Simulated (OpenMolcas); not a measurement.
# Au⁶⁺ among point charges: CASSCF and CASPT2 levels and susceptibility

Aim: the splitting of the states of Au⁶⁺ in the field of 2 point charges, its lowest levels with spin-orbit coupling and its magnetic susceptibility.

Method: state-averaged CASSCF and CASPT2, spin-orbit coupling by RASSI with atomic mean-field integrals. Code: OpenMolcas 26.06.

**1. What is computed**

| Quantity | Value |
| --- | --- |
| Species | Au⁶⁺ (gold, Z = 79, 73 electrons) |
| Basis | ANO-RCC-VDZP [7s6p4d2f], 59 functions |
| Scalar Hamiltonian | DKH2, point nucleus |
| Inactive shells | 1s 2s 2p 3s 3p 3d 4s 4p 4d 4f 5s 5p |
| Active space | 5 electrons in 5 orbitals (5d) |
| Some configurations of this space | 5d⁵ |
| Orbitals | optimised for each spin and parity, averaged over all roots |

The outer shells:

5d5
```
5d [↑ ][↑ ][↑ ][↑ ][↑ ]
```

The ion sits among 2 point charges of -2 e arranged as a linear pair (D∞h), 1.72 Å from the ion.

Each step is its own input file, run in one work folder so that later steps find the files of earlier ones. Labels, J, g values, rates, χT and fits are worked out afterwards by a script from the matrices that RASSI stores. The input lists half of the charges; inversion (Group=XYZ) makes the rest.

**2. GATEWAY and SEWARD: basis and integrals**

The input, a.inp:

```
&GATEWAY
Coord
1

Au 0.0 0.0 0.0
Basis=ANO-RCC-VDZP
Group=XYZ
NoMove
AngMom=0.0 0.0 0.0
AMFI
XField
1 Angstrom 0
0.000000 0.000000 1.720000 -2.000000
&SEWARD
```

Started as:

```
> OMP_NUM_THREADS=1 MOLCAS_MEM=1689 MOLCAS_PROJECT=a pymolcas a.inp > a.log
```

Output:

```text
Basis set label: AU.ANO-RCC...7S6P4D2F.

      Electronic valence basis set:
      ------------------
      Associated Effective Charge  79.000000 au
      Associated Actual Charge     79.000000 au
      Nuclear Model: Point charge

      Shell  nPrim  nBasis  Cartesian Spherical Contaminant
         s      24       7        X
         p      21       6        X
         d      15       4                 X
         f      11       2                 X
                  Relativistic Douglas-Kroll-Hess integrals:
                    - DKH order of Hamiltonian: 2
                    - DKH order of Properties : 0
                  Atomic mean-field integrals
```

**3. CASSCF: sextets of even parity, 1 root**

The input, a.inp:

```
&RASSCF
FileOrb=start.orb
Symmetry=1
Spin=6
nActEl=5 0 0
Inactive=15 19
Ras2=5 0
CIRoot=1 1 1
SDav=1
CIMx=300
Iter=120 100
PrWF=0.3
OrbListing=Nothing
MaxOrb=0
>>> COPY $Project.JobIph JOB001
```

Started as:

```
> OMP_NUM_THREADS=1 MOLCAS_MEM=1689 MOLCAS_PROJECT=a pymolcas a.inp > a.log
```

start.orb holds the contracted functions of the basis, ordered by shell, or the orbitals of the step before.

Output:

```text
Wave function specifications:
      -----------------------------

      Number of closed shell electrons          68
      Number of electrons in active shells       5
      Max number of holes in RAS1 space          0
      Max nr of electrons in RAS3 space          0
      Number of inactive orbitals               34
      Number of active orbitals                  5
      Number of secondary orbitals              20
      Spin quantum number                      2.5
      State symmetry                             1
Orbital specifications:
      -----------------------

      Symmetry species                           1   2
                                                ag  au
      Frozen orbitals                            0   0
      Inactive orbitals                         15  19
      Active orbitals                            5   0
      RAS1 orbitals                              0   0
      RAS2 orbitals                              5   0
      RAS3 orbitals                              0   0
      Secondary orbitals                         7  13
      Deleted orbitals                           0   0
      Number of basis functions                 27  32
      Number of CSFs                             1
      Number of root(s) required                 1
      Iter CI   SX   CI       RASSCF       Energy    max ROT     max BLB   max BLB  Level Ln srch  Step   QN
          iter iter root      energy       change     param      element    value   shift minimum  type update
 Nr of preliminary CI iterations:   1
      Total energies have been shifted. Add               -18000.00 au
        1   1    8    1  -991.34217649    0.00E+00   2.48E-01*  18  25 1  7.40E-01*  0.00   0.00    SX    NO
        2   1    7    1  -992.31779152   -9.76E-01*  4.76E-02   16  32 2 -1.29E-01*  0.00   0.00    SX    NO
        3   1    6    1  -992.34873334   -3.09E-02* -3.62E-03    8  24 2  1.26E-02*  0.00   0.00    SX    NO
        4   1    6    1  -992.34885625   -1.23E-04* -5.81E-04   17  23 2  2.13E-03*  0.00   0.00    SX    NO
        5   1    5    1  -992.34885960   -3.35E-06*  1.02E-04   16  32 2  4.66E-04*  0.00   0.81    QN   YES
        6   1    5    1  -992.34885989   -2.86E-07* -7.08E-06   19  22 2  2.90E-05   0.00   1.02    QN   YES
        7   1    3    1  -992.34885989   -5.57E-10  -4.91E-07   19  25 2 -2.65E-06   0.00   1.07    QN   YES
      Convergence after  7 iterations
        8   1    3    1  -992.34885989   -1.46E-11  -4.91E-07   19  25 2 -9.01E-08   0.00   1.07    QN   YES
      Natural orbitals and occupation numbers for root  1
      sym 1:   1.000000   1.000000   1.000000   1.000000   1.000000
::    RASSCF root number  1 Total energy: -18992.34885989
```

**4. CASSCF: quartets of even parity, 24 roots**

The input, a.inp:

```
&RASSCF
FileOrb=start.orb
Symmetry=1
Spin=4
nActEl=5 0 0
Inactive=15 19
Ras2=5 0
CIRoot=24 24 1
SDav=24
CIMx=300
Iter=120 100
PrWF=0.3
OrbListing=Nothing
MaxOrb=0
>>> COPY $Project.JobIph JOB002
```

Started as:

```
> OMP_NUM_THREADS=1 MOLCAS_MEM=1689 MOLCAS_PROJECT=a pymolcas a.inp > a.log
```

Output, shortened:

```text
[...]
      Number of active orbitals                  5
[...]
      Spin quantum number                      1.5
[...]
      Active orbitals                            5   0
[...]
      Number of CSFs                            24
      Number of root(s) required                24
[...]
      Convergence after  7 iterations
[...]
      Natural orbitals and occupation numbers for root  1
      sym 1:   1.930893   1.000000   0.069107   1.000000   1.000000
      Natural orbitals and occupation numbers for root  2
      sym 1:   1.000000   1.000000   0.069107   1.000000   1.930893
      Natural orbitals and occupation numbers for root  3
      sym 1:   1.423140   0.576860   1.000000   0.576860   1.423140
::    RASSCF root number  1 Total energy: -18992.27902302
::    RASSCF root number  2 Total energy: -18992.27902302
::    RASSCF root number  3 Total energy: -18992.24479956
[...]
::    RASSCF root number 21 Total energy: -18992.06589433
::    RASSCF root number 22 Total energy: -18992.06589433
::    RASSCF root number 23 Total energy: -18992.02032040
::    RASSCF root number 24 Total energy: -18992.02032040
```

**5. CASSCF: doublets of even parity, 75 roots**

The input, a.inp:

```
&RASSCF
FileOrb=start.orb
Symmetry=1
Spin=2
nActEl=5 0 0
Inactive=15 19
Ras2=5 0
CIRoot=75 75 1
SDav=75
CIMx=300
Iter=120 100
PrWF=0.3
OrbListing=Nothing
MaxOrb=0
>>> COPY $Project.JobIph JOB003
```

Output, shortened:

```text
[...]
      Number of active orbitals                  5
[...]
      Spin quantum number                      0.5
[...]
      Active orbitals                            5   0
[...]
      Number of CSFs                            75
      Number of root(s) required                75
[...]
      Convergence after  6 iterations
[...]
      Natural orbitals and occupation numbers for root  1
      sym 1:   1.724055   1.045581   0.169657   0.365731   1.694977
      Natural orbitals and occupation numbers for root  2
      sym 1:   1.724055   0.365731   0.169657   1.045581   1.694977
      Natural orbitals and occupation numbers for root  3
      sym 1:   1.443571   1.000000   0.112857   1.000000   1.443571
::    RASSCF root number  1 Total energy: -18992.20415522
::    RASSCF root number  2 Total energy: -18992.20415522
::    RASSCF root number  3 Total energy: -18992.20078256
[...]
::    RASSCF root number 27 Total energy: -18992.13029574
::    RASSCF root number 28 Total energy: -18992.12411282
::    RASSCF root number 29 Total energy: -18992.12411282
::    RASSCF root number 30 Total energy: -18992.12215266
```

**6. State interaction with spin-orbit coupling**

The input, a.inp:

```
&RASSI
NrOfJobIphs=3 1 24 75
1
1 2 3 4 5 6 7 8 9 10 11 12 13 14 15 16 17 18 19 20 21 22 23 24
1 2 3 4 5 6 7 8 9 10 11 12 13 14 15 16 17 18 19 20 21 22 23 24 25 26 27
28 29 30 31 32 33 34 35 36 37 38 39 40 41 42 43 44 45 46 47 48 49 50 51
52 53 54 55 56 57 58 59 60 61 62 63 64 65 66 67 68 69 70 71 72 73 74 75
IphNames
JOB001
JOB002
JOB003
EJob
SpinOrbit
DIPRint=1.0
SOCoupling=1000.0
Subsets=2
Property=9
'ANGMOM' 1 'ANGMOM' 2 'ANGMOM' 3 'MLTPL  1' 1 'MLTPL  1' 2 'MLTPL  1' 3
'AMFI' 1 'AMFI' 2 'AMFI' 3
SOProperty=3
'ANGMOM' 1 'ANGMOM' 2 'ANGMOM' 3
```

Output:

```text
SPIN-FREE ENERGIES:
  (Shifted by EMIN (a.u.) =     -18992.3488598856)

 SF State       Relative EMIN(au)   Rel lowest level(eV)    D:o, cm**(-1)      L_eff

     1             0.0000000000        0.0000000000              0.0000         0.0
     2             0.0698368686        1.9003580056          15327.4210         3.2
     3             0.0698368686        1.9003580056          15327.4210         3.2
     4             0.1040603287        2.8316257960          22838.6023         3.8
     5             0.1040603287        2.8316257960          22838.6023         3.8
     6             0.1099537193        2.9919931245          24132.0520         1.9
     7             0.1099537193        2.9919931245          24132.0520         1.9
     8             0.1198896906        3.2623646780          26312.7457         3.6
     9             0.1198896906        3.2623646780          26312.7457         3.6
    10             0.1440078679        3.9186537158          31606.0737         4.0
    26             0.1447046643        3.9376145123          31759.0029         4.2
    27             0.1447046643        3.9376145123          31759.0029         4.2
    11             0.1468388264        3.9956880216          32227.3973         4.0
    12             0.1468388264        3.9956880216          32227.3973         4.0
    28             0.1480773269        4.0293893359          32499.2167         4.8
    29             0.1480773269        4.0293893359          32499.2167         4.8
    30             0.1592185692        4.3325579832          34944.4368         3.8
    31             0.1592185692        4.3325579832          34944.4368         3.8
    13             0.1600256403        4.3545195074          35121.5684         3.1
    14             0.1600256403        4.3545195074          35121.5684         3.1
    32             0.1607913460        4.3753554219          35289.6214         5.2
    33             0.1644967688        4.4761851115          36102.8677         3.5
    15             0.1713709654        4.6632415312          37611.5795         1.0
    34             0.1741343938        4.7384382488          38218.0819         5.3
    35             0.1741343938        4.7384382488          38218.0819         5.3
    36             0.1753170488        4.7706199304          38477.6447         5.1
    37             0.1753170488        4.7706199304          38477.6447         5.1
    38             0.1762774160        4.7967528542          38688.4209         2.3
    39             0.1810077006        4.9254704541          39726.5984         5.7
    40             0.1810077006        4.9254704541          39726.5984         5.7
    16             0.1825784441        4.9682125635          40071.3367         2.0
    41             0.1865193314        5.0754495703          40936.2615         4.9
    42             0.1865193314        5.0754495703          40936.2615         4.9
    43             0.1975374697        5.3752683862          43354.4633         4.2
    44             0.1975374697        5.3752683862          43354.4633         4.2
    45             0.1983911732        5.3984988425          43541.8296         2.9
    46             0.1983911732        5.3984988425          43541.8296         2.9
    47             0.2027030853        5.5158319469          44488.1849         4.3
    48             0.2027030853        5.5158319469          44488.1849         4.3
    49             0.2101025826        5.7171825275          46112.1869         6.0
Eigenvalues of complex Hamiltonian:
   -----------------------------------
  (Shifted by EMIN (a.u.) =     -18992.3488598856)

 SO State       Relative EMIN(au)   Rel lowest level(eV)    D:o, cm**(-1)     J-value

     1            -0.0479543648        0.0000000000              0.0000         1.2
     2            -0.0479543648        0.0000000000              0.0000         1.2
     3            -0.0358940051        0.3281791041           2646.9430         2.1
     4            -0.0358940051        0.3281791041           2646.9430         2.1
     5            -0.0316506755        0.4436459849           3578.2462         2.5
     6            -0.0316506755        0.4436459849           3578.2462         2.5
     7             0.0065909760        1.4842543363          11971.3186         1.6
     8             0.0065909760        1.4842543363          11971.3186         1.6
     9             0.0186697903        1.8129356166          14622.3119         2.3
    10             0.0186697903        1.8129356166          14622.3119         2.3
    11             0.0328333934        2.1983468900          17730.8634         2.0
    12             0.0328333934        2.1983468900          17730.8634         2.0
    13             0.0527462226        2.7402025781          22101.2243         3.1
    14             0.0527462226        2.7402025781          22101.2243         3.1
    15             0.0528535963        2.7431243653          22124.7901         2.6
    16             0.0528535963        2.7431243653          22124.7901         2.6
    17             0.0556230279        2.8184844381          22732.6101         2.7
    18             0.0556230279        2.8184844381          22732.6101         2.7
    19             0.0672043211        3.1336274814          25274.4101         3.4
    20             0.0672043211        3.1336274814          25274.4101         3.4
    21             0.0705144426        3.2237004762          26000.8978         3.5
    22             0.0705144426        3.2237004762          26000.8978         3.5
    23             0.0739346987        3.3167703860          26751.5573         3.4
    24             0.0739346987        3.3167703860          26751.5573         3.4
    25             0.0741186134        3.3217749584          26791.9219         3.4
    26             0.0741186134        3.3217749584          26791.9219         3.4
    27             0.0824183239        3.5476215882          28613.4978         4.1
    28             0.0824183239        3.5476215882          28613.4978         4.1
    29             0.0829562620        3.5622596289          28731.5616         2.4
    30             0.0829562620        3.5622596289          28731.5616         2.4
    31             0.0871112546        3.6753227377          29643.4770         2.9
    32             0.0871112546        3.6753227377          29643.4770         2.9
    33             0.0970692831        3.9462944980          31829.0117         3.4
    34             0.0970692831        3.9462944980          31829.0117         3.4
    35             0.0990655086        4.0006145598          32267.1325         2.2
    36             0.0990655086        4.0006145598          32267.1325         2.2
    37             0.1055009019        4.1757305338          33679.5381         2.0
    38             0.1055009019        4.1757305338          33679.5381         2.0
    39             0.1078683921        4.2401532219          34199.1421         2.7
    40             0.1078683921        4.2401532219          34199.1421         2.7
    41             0.1113503721        4.3349027250          34963.3484         3.1
Weights of the five most important spin-orbit-free states for each spin-orbit state.

 SO State  Total energy (au)           Spin-free states, spin, and weights
 -------------------------------------------------------------------------------------------------------
    1        -0.047954       1 2.5  0.5362    6 1.5  0.1200    7 1.5  0.1200    2 1.5  0.0324    3 1.5  0.0324
    2        -0.047954       1 2.5  0.5362    6 1.5  0.1200    7 1.5  0.1200    3 1.5  0.0324    2 1.5  0.0324
    3        -0.035894       1 2.5  0.7564   15 1.5  0.0540    7 1.5  0.0347    6 1.5  0.0347    9 1.5  0.0192
    4        -0.035894       1 2.5  0.7564   15 1.5  0.0540    7 1.5  0.0347    6 1.5  0.0347    9 1.5  0.0192
    5        -0.031651       1 2.5  0.8245   15 1.5  0.0871   18 1.5  0.0142   17 1.5  0.0142    6 1.5  0.0107
    6        -0.031651       1 2.5  0.8245   15 1.5  0.0871   18 1.5  0.0142   17 1.5  0.0142    6 1.5  0.0107
    7         0.006591       1 2.5  0.2901    3 1.5  0.1647    2 1.5  0.1647    5 1.5  0.0448    4 1.5  0.0448
    8         0.006591       1 2.5  0.2901    3 1.5  0.1647    2 1.5  0.1647    5 1.5  0.0448    4 1.5  0.0448
    9         0.018670       3 1.5  0.4128    2 1.5  0.4128    4 1.5  0.0438    5 1.5  0.0438   47 0.5  0.0231
   10         0.018670       3 1.5  0.4128    2 1.5  0.4128    4 1.5  0.0438    5 1.5  0.0438   47 0.5  0.0231
   11         0.032833       2 1.5  0.2716    3 1.5  0.2716    7 1.5  0.0845    6 1.5  0.0845    5 1.5  0.0414
   12         0.032833       2 1.5  0.2716    3 1.5  0.2716    7 1.5  0.0845    6 1.5  0.0845    5 1.5  0.0414
```

These steps: 22 s of run time, 1 thread of Arm Neoverse V2, shared host.

States without spin-orbit coupling:

```tsv
state	degeneracy	E (cm-1)	free-ion L (%)
6Sigma	1	0	S (100)
4Delta	2	15327	G (39)
4Phi	2	22839	G (77)
4Pi	2	24132	D (48)
4Pi	2	26313	G (75)
4Sigma	1	31606	G (100)
2Pi	2	31759	I (26)
4Gamma	2	32227	G (100)
2Gamma	2	32499	G (46)
2Delta	2	34944	G (27)
4Delta	2	35122	D (50)
2Sigma	1	35290	I (64)
2Sigma	1	36103	F (72)
4Sigma	1	37612	P (100)
2Delta	2	38218	I (69)
2Phi	2	38478	I (46)
2Sigma	1	38688	D (55)
2H	2	39727	I (72)
4Sigma	1	40071	D (100)
2Pi	2	40936	I (46)
2Phi	2	43354	F (60)
2Pi	2	43542	D (50)
2Phi	2	44488	G (34)
2I	2	46112	I (100)
```

With spin-orbit coupling:

```tsv
E (cm-1)	Degeneracy	2S+1	g
0.0	2	6	0.00 0.00 8.68
2647	2	6	0.00 0.00 5.60
3578	2	6	1.90 5.74 5.74
11971	2	4	0.00 0.00 6.83
14622	2	4	0.00 0.00 9.65
17731	2	4	0.00 0.00 2.49
22101	2	4	0.53 1.41 1.41
22125	2	4	0.00 0.00 11.13
22733	2	4	0.00 0.00 3.93
25274	2	4	0.00 0.00 7.49
26001	2	4	0.00 0.00 8.15
26752	2	4	1.06 1.06 1.53
26792	2	4	0.00 0.00 4.60
28613	2	4	0.00 0.00 3.39
28732	2	4	0.63 1.33 1.33
29643	2	4	0.00 0.00 1.88
31829	2	4	1.36 1.99 1.99
32267	2	4	0.00 0.00 6.80
33680	2	4	0.00 0.00 12.91
34199	2	4	0.39 0.39 1.23
34963	2	4	0.00 0.00 4.07
36079	2	4	0.00 0.00 4.68
36858	2	4	1.56 3.36 3.36
37524	2	4	0.00 0.00 3.56
```

The table of states holds 24 of 58 computed; the rest, higher up, is left out. Principal g values are given for doublets only; a zero marks a field direction without first-order Zeeman splitting.

Powder χT (cm³ K/mol): 2.36 at 2 K, 2.36 at 5 K, 2.36 at 10 K, 2.37 at 20 K, 2.38 at 50 K, 2.41 at 100 K, 2.44 at 150 K, 2.46 at 200 K, 2.49 at 250 K, 2.52 at 300 K.

Orbitals of the lowest block (energies include the constant potential of the surroundings):

```tsv
shell	space	energy (hartree)	mean occupation	⟨r²⟩ (bohr²)
1s	inactive	-2978.0478	2.000	0.000362
2s	inactive	-533.1682	2.000	0.00591
2p	inactive	-463.6823	6.000	0.00497
3s	inactive	-129.9510	2.000	0.0385
3p	inactive	-109.3213	6.000	0.0394
3d	inactive	-86.1080	10.000	0.0329
4s	inactive	-31.1592	2.000	0.187
4p	inactive	-24.2352	6.000	0.212
4d	inactive	-15.5150	10.000	0.242
4f	inactive	-5.8537	14.000	0.293
5s	inactive	-6.6320	2.000	0.974
5p	inactive	-4.6102	6.000	1.22
5d	RAS2		5.000	1.93
```

(Continued in part 2 of 2.)
